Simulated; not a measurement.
# In3GaN4: Mg on a Ga site, part 2 of 4

What does Mg on a Ga site do to the electrons of In3GaN4 (P3m1 host)? The defect is relaxed in a supercell and its densities are compared with the perfect crystal's.

DFT PBE, scalar-relativistic, plane waves, PAW. Earlier steps stand in the parts before.

## (3) Relaxing the defect cell


File input.yaml:

```yaml
crystal:
  lattice:
    - [6.98576, 0.0, 0.0]
    - [-3.49288, 6.049846, 0.0]
    - [0.0, 0.0, 11.354861]
  atoms:
    - { symbol: In, position: [0.0, 0.0, 0.749555] }
    - { symbol: In, position: [0.0, 0.5, 0.749555] }
    - { symbol: In, position: [0.5, 0.0, 0.749555] }
    - { symbol: In, position: [0.5, 0.5, 0.749555] }
    - { symbol: In, position: [0.166667, 0.333333, 0.00844] }
    - { symbol: In, position: [0.166667, 0.833333, 0.00844] }
    - { symbol: In, position: [0.666667, 0.333333, 0.00844] }
    - { symbol: In, position: [0.666667, 0.833333, 0.00844] }
    - { symbol: In, position: [0.166667, 0.333333, 0.490524] }
    - { symbol: In, position: [0.166667, 0.833333, 0.490524] }
    - { symbol: In, position: [0.666667, 0.333333, 0.490524] }
    - { symbol: In, position: [0.666667, 0.833333, 0.490524] }
    - { symbol: Mg, position: [-0.0005249916, -0.0025961926, 0.2499783044], spin: 0.5 }
    - { symbol: Ga, position: [0.0, 0.5, 0.246741] }
    - { symbol: Ga, position: [0.5, 0.0, 0.246741] }
    - { symbol: Ga, position: [0.5, 0.5, 0.246741] }
    - { symbol: "N", position: [-0.0025371018, -0.005499126, 0.077459615], spin: 0.5 }
    - { symbol: "N", position: [0.0, 0.5, 0.074718] }
    - { symbol: "N", position: [0.5, 0.0, 0.074718] }
    - { symbol: "N", position: [0.5, 0.5, 0.074718] }
    - { symbol: "N", position: [0.0, 0.0, 0.5581] }
    - { symbol: "N", position: [0.0, 0.5, 0.5581] }
    - { symbol: "N", position: [0.5, 0.0, 0.5581] }
    - { symbol: "N", position: [0.5, 0.5, 0.5581] }
    - { symbol: "N", position: [0.1639729942, 0.3328231911, 0.2976090314], spin: 0.5 }
    - { symbol: "N", position: [0.1578798602, 0.8325051296, 0.2902386528], spin: 0.5 }
    - { symbol: "N", position: [0.666667, 0.333333, 0.296412] }
    - { symbol: "N", position: [0.6628899407, 0.8261662552, 0.2911247265], spin: 0.5 }
    - { symbol: "N", position: [0.166667, 0.333333, 0.816308] }
    - { symbol: "N", position: [0.166667, 0.833333, 0.816308] }
    - { symbol: "N", position: [0.666667, 0.333333, 0.816308] }
    - { symbol: "N", position: [0.666667, 0.833333, 0.816308] }
magnetization:
  spin_polarized: true
basis:
  ecutwfc: 420
  fft_grid_basis: typed
kpoints:
  mp_grid: { grid: [3, 3, 1] }
hamiltonian:
  xc: pbe
  pseudopotentials: { kind: paw }
scf:
  occupations: { method: gaussian, width: 0.05 }
output:
  forces: true
  stress: false
  eigenvalues: false
  bader: false
  write_density: false
  volumetric_format: npy
  populations: true
relax:
  adjacent_minimum: "off"
  max_steps: 30
  f_tol: 0.05
```

Run with:

```
$ dft run input.yaml --threads 4 --pin off --max-ram 10240MiB --backend cpu --events-out ev --progress --plain --runs-dir out
```

Standard output:

```text
settings of this run that can trade accuracy for cost: output.eigenvalues: false. Do not mix this run's numbers with those of runs without the same settings; the input reference describes each key
Warning: RAYON_NUM_THREADS=4 ignored (pool sized by the plan → 4); use --threads N
Engine: dft, x86_64-unknown-linux-gnu
Pseudopotentials: kind: paw
Pseudopotential: In, paw, valence charge 13, recommended cutoff 420 eV (normal), In.paw
Pseudopotential: Mg, paw, valence charge 10, recommended cutoff 420 eV (normal), Mg.paw
Pseudopotential: Ga, paw, valence charge 13, recommended cutoff 420 eV (normal), Ga.paw
Pseudopotential: N, paw, valence charge 5, recommended cutoff 420 eV (normal), N.paw
Functional definition: PBE
  parameter kappa = 0.804
  parameter beta = 0.06672455060314922
  exchange = pbe_x(kappa = kappa, mu = beta*pi^2/3)
  correlation = pbe_c(beta = beta)
Crystal: 32 atoms, lattice volume = 479.888 Å³
Basis set: ecut = 420 eV, 9415 PW (Γ), exchange–correlation on 96×96×160 points (8 copies of the dense FFT grid, shifted against one another)
Bands: 176, of which v1, the nominal top of the filled ones, is band 143 counted from 1 (142 counted from 0)
Symmetry: 1 space group operations
Space group: P1 (ITA 1), of the structure as read, at distance tolerance 7.8e-5 Å
Magnetic group: BNS 1.1 (UNI 1), of the structure as read, at distance tolerance 7.8e-5 Å
k-points: 5 of 9 (time reversal used)
Non-local potential: In, projectors of the file, l = 0: 2, l = 1: 2, l = 2: 2, l = 3: 2
Non-local potential: Mg, projectors of the file, l = 0: 3, l = 1: 2, l = 2: 1
Non-local potential: Ga, projectors of the file, l = 0: 2, l = 1: 2, l = 2: 3, l = 3: 1
Non-local potential: N, projectors of the file, l = 0: 2, l = 1: 2, l = 2: 1
PAW form: soft (Blöchl's): semilocal exchange-correlation on the pseudo side does not see the compensation charge
PAW one-centre angular grid: In, 590 points (default); XC on 64 Gauss nodes
PAW one-centre angular grid: Mg, 110 points (default); XC on 64 Gauss nodes
PAW one-centre angular grid: Ga, 590 points (default); XC on 64 Gauss nodes
PAW one-centre angular grid: N, 110 points (default); XC on 64 Gauss nodes
Initial density: superposition of atomic densities (chi_scale 0.1, normalization cell, long waves kept (reshape's long-wave potential 0.26 eV rms))
Starting moments: Σ|m| = 2.5 μB on 5 of 32 sites
Initial wavefunctions: pseudopotential atomic-orbital guess
Functional: x = pbe(κ = 0.804, μ = 0.2195149727645171), c = pbe(β = 0.06672455060314922)
SCF iter   1: F=—  HF=-86597.477881 eV  |F-HF|=—  |Δ(HF+E_count)|=         —  Δρ=4.24e-2 (↑3.78e-2 ↓4.24e-2)  dr2=3.52e1  dr2_m=7.30e-1  M=0.877 μB ∫|m|=1.225 μB  β_m=0.30  ethr=3.10e-3  ⟨swp⟩=6.0  Hψ=6533  notcnv=0  defer=3
preconditioner: auto → Kerker (q_TF=auto, 2.501 Å⁻¹)  [metal: Δε(μ)=0.018 eV  Ē_g=15.018 eV  σ=0.050 eV  W_gap=0.20  n_scr=134 (ndim 8)  ℏωp=28.2 eV  f_vac=0.000  D(μ)=6.39/eV (n_scr^D=34)]
spin=Collinear: Kerker preconditioning applied to the charge; magnetization (m = ρ↑ − ρ↓) channel mixes plain (no charge-response kernel on spin).
SCF iter   2: F=—  HF=-86591.964419 eV  |F-HF|=—  |Δ(HF+E_count)|=    5.51e0  Δρ=2.69e-2 (↑2.35e-2 ↓2.69e-2)  dr2=1.27e1  dr2_m=3.98e-1  M=0.702 μB ∫|m|=1.033 μB  β_m=0.30  ethr=3.10e-3  ⟨swp⟩=2.0  Hψ=2393  notcnv=0  defer=274
preconditioner: auto → Resta (q_TF=auto, 2.501 Å⁻¹)  ε∞=4.5  [insulator: Δε(μ)=0.089 eV  Ē_g=15.017 eV  σ=0.050 eV  W_gap=0.64  n_scr=134 (ndim 8)  ℏωp=28.2 eV  f_vac=0.000  D(μ)=9.01/eV (n_scr^D=42)  ε∞_Penn≈4.5]
spin=Collinear: Resta preconditioning applied to the charge; magnetization (m = ρ↑ − ρ↓) channel mixes plain (no charge-response kernel on spin).
SCF iter   3: F=—  HF=-86589.388289 eV  |F-HF|=—  |Δ(HF+E_count)|=    2.58e0  Δρ=1.38e-2 (↑1.38e-2 ↓1.32e-2)  dr2=1.86e0  dr2_m=2.00e-1  M=0.692 μB ∫|m|=0.983 μB  β_m=0.30  ethr=3.10e-3  ⟨swp⟩=2.0  Hψ=2125  notcnv=0  defer=274
SCF iter   4: F=—  HF=-86589.149984 eV  |F-HF|=—  |Δ(HF+E_count)|=   2.38e-1  Δρ=7.47e-3 (↑7.00e-3 ↓7.47e-3)  dr2=4.47e-1  dr2_m=1.22e-1  M=0.570 μB ∫|m|=0.844 μB  β_m=0.30  ethr=6.53e-4  ⟨swp⟩=2.2  Hψ=2106  notcnv=0  defer=268
SCF iter   5: F=—  HF=-86589.164726 eV  |F-HF|=—  |Δ(HF+E_count)|=   1.47e-2  Δρ=4.42e-3 (↑4.39e-3 ↓4.42e-3)  dr2=7.50e-2  dr2_m=6.16e-2  M=0.573 μB ∫|m|=0.808 μB  β_m=0.30  ethr=1.57e-4  ⟨swp⟩=2.0  Hψ=1857  notcnv=0  defer=268
SCF iter   6: F=—  HF=-86589.203054 eV  |F-HF|=—  |Δ(HF+E_count)|=   3.83e-2  Δρ=3.07e-3 (↑3.07e-3 ↓3.03e-3)  dr2=2.07e-2  dr2_m=3.40e-2  M=0.553 μB ∫|m|=0.764 μB  β_m=0.30  ethr=2.63e-5  ⟨swp⟩=2.1  Hψ=2408  notcnv=0  defer=268
SCF iter   7: F=—  HF=-86589.222114 eV  |F-HF|=—  |Δ(HF+E_count)|=   1.91e-2  Δρ=2.20e-3 (↑2.15e-3 ↓2.20e-3)  dr2=2.94e-3  dr2_m=2.01e-2  M=0.531 μB ∫|m|=0.721 μB  β_m=0.30  ethr=7.25e-6  ⟨swp⟩=2.5  Hψ=3327  notcnv=0  defer=268
Mixer restart at iter 7: flushing history
spin-set hold released at iteration 7 (site moments contracting): the magnetisation degrees of freedom join the quasi-Newton model from the next iteration; the mixer history was flushed
SCF iter   8: F=—  HF=-86589.226852 eV  |F-HF|=—  |Δ(HF+E_count)|=   4.74e-3  Δρ=1.77e-3 (↑1.64e-3 ↓1.77e-3)  dr2=1.77e-3  dr2_m=1.24e-2  M=0.507 μB ∫|m|=0.681 μB  β_m=0.65  ethr=1.03e-6  ⟨swp⟩=2.0  Hψ=2458  notcnv=0  defer=268
SCF iter   9: F=—  HF=-86589.237333 eV  |F-HF|=—  |Δ(HF+E_count)|=   1.05e-2  Δρ=8.55e-4 (↑8.55e-4 ↓3.48e-4)  dr2=1.27e-2  dr2_m=5.48e-4  M=0.438 μB ∫|m|=0.549 μB  β_m=0.56  ethr=6.21e-7  ⟨swp⟩=2.6  Hψ=3000  notcnv=0  defer=268
SCF iter  10: F=—  HF=-86589.236660 eV  |F-HF|=—  |Δ(HF+E_count)|=   6.72e-4  Δρ=4.76e-4 (↑3.18e-4 ↓4.76e-4)  dr2=1.00e-3  dr2_m=6.28e-4  M=0.400 μB ∫|m|=0.505 μB  β_m=0.78  ethr=6.21e-7  ⟨swp⟩=2.0  Hψ=2758  notcnv=0  defer=268
SCF iter  11: F=—  HF=-86589.237324 eV  |F-HF|=—  |Δ(HF+E_count)|=   6.64e-4  Δρ=2.42e-4 (↑2.03e-4 ↓2.42e-4)  dr2=6.32e-4  dr2_m=1.12e-4  M=0.362 μB ∫|m|=0.443 μB  β_m=0.69  ethr=3.51e-7  ⟨swp⟩=2.0  Hψ=2896  notcnv=0  defer=268
SCF iter  12: F=—  HF=-86589.237322 eV  |F-HF|=—  |Δ(HF+E_count)|=   2.13e-6  Δρ=1.00e-4 (↑1.00e-4 ↓9.38e-5)  dr2=2.59e-5  dr2_m=3.73e-5  M=0.336 μB ∫|m|=0.407 μB  β_m=0.77  ethr=2.19e-8  ⟨swp⟩=2.0  Hψ=6106  notcnv=0
SCF iter  13: F=—  HF=-86589.237373 eV  |F-HF|=—  |Δ(HF+E_count)|=   5.11e-5  Δρ=6.48e-5 (↑6.48e-5 ↓6.48e-5)  dr2=2.27e-5  dr2_m=1.55e-5  M=0.315 μB ∫|m|=0.378 μB  β_m=0.89  ethr=9.08e-9  ⟨swp⟩=3.2  Hψ=4602  notcnv=0
SCF iter  14: F=—  HF=-86589.237395 eV  |F-HF|=—  |Δ(HF+E_count)|=   2.16e-5  Δρ=5.75e-5 (↑4.47e-5 ↓5.75e-5)  dr2=3.68e-5  dr2_m=7.53e-6  M=0.302 μB ∫|m|=0.361 μB  β_m=0.94  ethr=7.97e-9  ⟨swp⟩=3.0  Hψ=4597  notcnv=0
SCF iter  15: F=—  HF=-86589.237413 eV  |F-HF|=—  |Δ(HF+E_count)|=   1.84e-5  Δρ=3.67e-5 (↑3.67e-5 ↓3.66e-5)  dr2=1.76e-5  dr2_m=2.50e-6  M=0.289 μB ∫|m|=0.343 μB  β_m=0.69  ethr=7.97e-9  ⟨swp⟩=3.0  Hψ=4588  notcnv=0
SCF iter  16: F=—  HF=-86589.237413 eV  |F-HF|=—  |Δ(HF+E_count)|=   5.46e-7  Δρ=1.32e-5 (↑1.32e-5 ↓1.10e-5)  dr2=6.07e-7  dr2_m=5.31e-7  M=0.275 μB ∫|m|=0.326 μB  β_m=0.73  ethr=6.16e-9  ⟨swp⟩=3.0  Hψ=4588  notcnv=0
SCF iter  17: F=-86589.237414 eV  HF=-86589.237415 eV  |F-HF|=7.10e-7  |Δ(HF+E_count)|=   1.67e-6  Δρ=8.27e-6 (↑6.68e-6 ↓8.27e-6)  dr2=8.93e-7  dr2_m=1.05e-7  M=0.267 μB ∫|m|=0.316 μB  ethr=2.13e-10  ⟨swp⟩=3.0  Hψ=3799  notcnv=0
SCF 1 converged in 17 iterations: F = -86589.237414 eV  dr2 = 8.93e-7
relax step   1: F+E_penalty+E_count = -86589.23741391 eV  Δ(F+E_penalty+E_count) = +0.000e0 eV  max|allowed force component| = 1.818e0 eV/Å  Δτ_max = 0.0000 Å  (17 SCF iters, dr2 threshold 6.25e-5 eV, accepted)
[... 25 lines left out ...]
relax step   2: F+E_penalty+E_count = -86589.63374280 eV  Δ(F+E_penalty+E_count) = -3.963e-1 eV  max|allowed force component| = 8.120e-1 eV/Å  Δτ_max = 0.0995 Å  (12 SCF iters, dr2 threshold 1.00e-4 eV, accepted)
[... 14 lines left out ...]
relax step   3: F+E_penalty+E_count = -86589.72729053 eV  Δ(F+E_penalty+E_count) = -9.355e-2 eV  max|allowed force component| = 1.654e-1 eV/Å  Δτ_max = 0.0741 Å  (8 SCF iters, dr2 threshold 4.12e-5 eV, accepted)
[... 22 lines left out ...]
relax step   4: F+E_penalty+E_count = -86589.73361913 eV  Δ(F+E_penalty+E_count) = -6.329e-3 eV  max|allowed force component| = 1.646e-2 eV/Å  Δτ_max = 0.0181 Å  (14 SCF iters, accepted)
SCF converged after 14 iterations
Magnetization: 0.0002 μB (142.5001 up, 142.4999 down)
Absolute magnetization: 0.0002 μB (∫|ρ↑−ρ↓|, with the PAW one-centre terms)
Spin contamination: 0.0000 ħ² per cell (⟨S²⟩ above its minimum at these occupations)
Per-site moments (μB) at R_I (Å): [(3.1399432299985757e-7, 0.8904107336803815), (2.6485628273356406e-7, 0.8882306768756292), (2.651353966487109e-7, 0.8882316284807625), (2.650567565629227e-7, 0.8882338696230554), (5.622102606192454e-7, 0.8728611806053381), (5.60740273903061e-7, 0.8729737396497705), (3.0290875419433936e-7, 0.8852670871238848), (5.614058110009499e-7, 0.8729592762977028), (3.642671202149483e-7, 0.8925659890884424), (3.647200530081046e-7, 0.8925707753276909), (1.9637489752354234e-7, 0.8930536113686726), (3.6482317293560154e-7, 0.8925643448192135), (1.0596108902092732e-7, 0.8511643173161397), (1.2467378354090608e-9, 0.8139982412503464), (-3.840353179027707e-9, 0.8141913705946766), (-2.3430745219797308e-9, 0.8141109525171507), (1.6076029481676672e-5, 0.8511643173161397), (8.923368452656097e-6, 0.8139982412503464), (8.93057512764008e-6, 0.8141913705946766), (8.938022268662471e-6, 0.8141109525171507), (1.198325573684988e-5, 0.896543582216599), (8.30265197656619e-6, 0.8930536113686726), (8.30538463979872e-6, 0.8931060810072393), (8.313067304168554e-6, 0.8930898003530829), (1.4620032126876443e-5, 0.8355476866914568), (1.4607977409656443e-5, 0.8356289042528019), (6.438609069283632e-6, 0.8815159515278748), (1.4647419592068793e-5, 0.8356088536223593), (8.006031377077883e-6, 0.8882650035915733), (8.001306021550082e-6, 0.8882306768756292), (5.329965994615541e-6, 0.8915272846911051), (8.006525745854676e-6, 0.8882316284807625)]
Free energy (F): -86589.733619 eV
Harris-Foulkes:  -86589.733619 eV  (|F-HF|=1.06e-9)
Internal energy: -86589.717148 eV  (E = F + TS)
E sigma→0 (E₀):  -86589.725384 eV
Entropy (-TS):   -0.016471 eV (-0.515 meV/atom)
Fermi energy:    8.773973 eV
--- Per-component energies (eV) ---
  E_band       = -494.305227
  E_kinetic    = 5411.695309
  E_local      = -23446.278332  (includes V_loc(G=0)·N_el)
  E_nonlocal   = 6543.369465
  E_hartree    = 9440.770503
  E_xc         = -3762.038818
  E_vxc        = -2603.178238  (∫ρ·V_xc dr)
  E_paw        = -58200.548320  (= ΣΔE_a)
  E_vpaw       = -5281.456417  (= ΣTr[D̂ρ^β])
  E_aug_tail   = 0.001493  (compensation charges beyond the density's cutoff)
  E_ewald      = -22576.688447
  E_smearing   = -0.016471  (= −TS)
  E_closure    = 0.000000  (closes the sum)
  Σ components = -86589.733619   (vs F -86589.733619, Δ=0.00e0)
--- Forces (eV/Å), atoms counted from 1 ---
  atom   1  In     0.00006896    -0.00061039     0.00028754
  atom   2  In    -0.00405475    -0.00290581     0.00207152
  atom   3  In    -0.00011887     0.00474468     0.00263586
  atom   4  In     0.00358715    -0.00262071     0.00345393
  atom   5  In     0.00177391     0.00712374     0.00193152
  atom   6  In     0.00243483    -0.00181529     0.00219189
  atom   7  In    -0.00044969     0.00013640    -0.01043078
  atom   8  In    -0.00226184    -0.00318833     0.00221830
  atom   9  In    -0.00045784    -0.00194177     0.00232863
  atom  10  In    -0.00217021     0.00034174     0.00107394
  atom  11  In    -0.00030778    -0.00019318     0.00132349
  atom  12  In     0.00138964     0.00038338     0.00072144
  atom  13  Mg    -0.00094764     0.00167120    -0.00336762
  atom  14  Ga     0.00657169     0.00434660    -0.00422387
  atom  15  Ga    -0.00079865    -0.01202867    -0.00860290
  atom  16  Ga    -0.00965506     0.00337648    -0.00692789
  atom  17  N      0.00055032    -0.00166556     0.01646320
  atom  18  N     -0.01254429    -0.00669773    -0.00156828
  atom  19  N      0.00104383     0.01180530     0.00206070
  atom  20  N      0.01039039    -0.00512578     0.00039997
  atom  21  N     -0.00008758     0.00114549    -0.00046449
  atom  22  N     -0.00077611    -0.00058314    -0.00199573
  atom  23  N      0.00048278     0.00250886    -0.00296217
  atom  24  N      0.00189686     0.00001225    -0.00361539
  atom  25  N      0.00067789    -0.00936949     0.00463980
  atom  26  N     -0.00708322     0.00338982     0.00360068
  atom  27  N      0.00191912     0.00193031     0.00431551
  atom  28  N      0.00860728     0.00467604     0.00211275
  atom  29  N     -0.00002337     0.00451415    -0.00318577
  atom  30  N      0.00362884    -0.00143520    -0.00216587
  atom  31  N     -0.00036677    -0.00053929    -0.00274531
  atom  32  N     -0.00292081    -0.00138563    -0.00158306
  max |Σ_I F_I| component: 8.45e-6 eV/Å
--- Relaxed structure (4 steps of the walk, 4 accepted, 0 SCFs on fresh bases) ---
  F+E_penalty+E_count = -86589.73361913 eV   max|allowed force component| = 1.646e-2 eV/Å
  atoms:
    - { symbol: In, position: [-0.0005874883464896874, -0.0005234732037472568, 0.748623648455257] }
    - { symbol: In, position: [-0.001845434376125915, 0.4988356234835806, 0.7493608130369294] }
    - { symbol: In, position: [0.5000777830926534, 0.0008024837231736629, 0.7493713866115517] }
    - { symbol: In, position: [0.5000689691515386, 0.49880605792953475, 0.7493651512263741] }
    - { symbol: In, position: [0.1653332332147288, 0.33131420702894704, 0.008220132693326762] }
    - { symbol: In, position: [0.16539723463773076, 0.8335459908724963, 0.008202444543778723] }
    - { symbol: In, position: [0.6661469268309188, 0.33287170023683477, 0.012924983557276922] }
    - { symbol: In, position: [0.6674613383943924, 0.8335323931160801, 0.008193441777248239] }
    - { symbol: In, position: [0.16730687305646347, 0.335234756381161, 0.4882174339426916] }
    - { symbol: In, position: [0.16733195514971747, 0.8315678558503637, 0.4882457050790037] }
    - { symbol: In, position: [0.6660898379386807, 0.33280145770433855, 0.48733653297240315] }
    - { symbol: In, position: [0.6636118570901013, 0.83155570625607, 0.48827137502809237] }
    - { symbol: Mg, position: [-0.0005870843445305591, -0.0005677135984115641, 0.24876969164951598] }
    - { symbol: Ga, position: [0.00879135143749335, 0.5041721078351934, 0.24863495214041725] }
    - { symbol: Ga, position: [0.4948470114487358, -0.009697595806685005, 0.24866501311736006] }
    - { symbol: Ga, position: [0.4948283140123071, 0.504166518135027, 0.24864586847058834] }
    - { symbol: N, position: [-0.000632943234335143, -0.0005667422697105933, 0.06704764127545844] }
    - { symbol: N, position: [0.0012933033486187961, 0.5004144902779426, 0.07489371316889186] }
    - { symbol: N, position: [0.4985317582573827, -0.0022636746394341534, 0.07488174946589436] }
    - { symbol: N, position: [0.49851370881498736, 0.5003777755969595, 0.0748802698923121] }
    - { symbol: N, position: [-0.0005876266615082264, -0.0005588390926282848, 0.5562993888879841] }
    - { symbol: N, position: [-0.0020160179061312344, 0.4987332111924699, 0.5586354963811913] }
    - { symbol: N, position: [0.5001293806778748, 0.0009009628026618818, 0.5586570383397451] }
    - { symbol: N, position: [0.5001008440426173, 0.49870838330459427, 0.5586538059966677] }
    - { symbol: N, position: [0.1729172665942738, 0.34644597283935985, 0.29774984123102266] }
    - { symbol: N, position: [0.1729371612251033, 0.8260439487464338, 0.2977757247742711] }
    - { symbol: N, position: [0.666076443383135, 0.33281907802368654, 0.2946718661006292] }
    - { symbol: N, position: [0.652450938438768, 0.8260197712029715, 0.2978032969233761] }
    - { symbol: N, position: [0.16644202547916861, 0.33350243323871126, 0.8154496145007176] }
    - { symbol: N, position: [0.16644172384712946, 0.8324550352302047, 0.8154303317973168] }
    - { symbol: N, position: [0.6661317561409406, 0.3328400158266579, 0.8196113329004092] }
    - { symbol: N, position: [0.6653493008636592, 0.8324383590751604, 0.815417644162297] }
--- Löwdin populations: 32 sites ---
  site symbol       q [e]    m [muB]
     0     In     12.1073    -0.0000
     1     In     12.1160    -0.0000
     2     In     12.1160    -0.0000
     3     In     12.1160    -0.0000
     4     In     12.1073    -0.0000
     5     In     12.1073    -0.0000
     6     In     12.0799    -0.0000
     7     In     12.1073    -0.0000
     8     In     12.1458    -0.0000
     9     In     12.1458    -0.0000
    10     In     12.1265    -0.0000
    11     In     12.1458    -0.0000
    12     Mg      8.4287    -0.0000
    13     Ga     12.3143    -0.0000
    14     Ga     12.3143    -0.0000
    15     Ga     12.3143    -0.0000
    16      N      5.9990     0.0000
    17      N      5.8072     0.0000
    18      N      5.8072     0.0000
    19      N      5.8072     0.0000
    20      N      5.8332     0.0000
    21      N      5.8351     0.0000
    22      N      5.8351     0.0000
    23      N      5.8351     0.0000
    24      N      5.8999     0.0000
    25      N      5.9000     0.0000
    26      N      5.7184     0.0000
    27      N      5.9000     0.0000
    28      N      5.8358     0.0000
    29      N      5.8358     0.0000
    30      N      5.8337     0.0000
    31      N      5.8358     0.0000
  spilling = 0.002417 (of n_electrons = 285.000000)
settings of this run that can trade accuracy for cost: output.eigenvalues: false. Do not mix this run's numbers with those of runs without the same settings; the input reference describes each key
```

Run time: 2.2 min. Hardware: 4 threads of Intel Xeon Platinum 8259CL at 2.50GHz (Skylake/Cascade Lake), shared host; peak memory 2.1 GiB.

```tsv
step	energy from step 1 (eV)	largest force component (eV/Å)
1	0.000	1.818
2	-0.396	0.812
3	-0.490	0.165
4	-0.496	0.016
```

(Continued in part 3 of 4.)
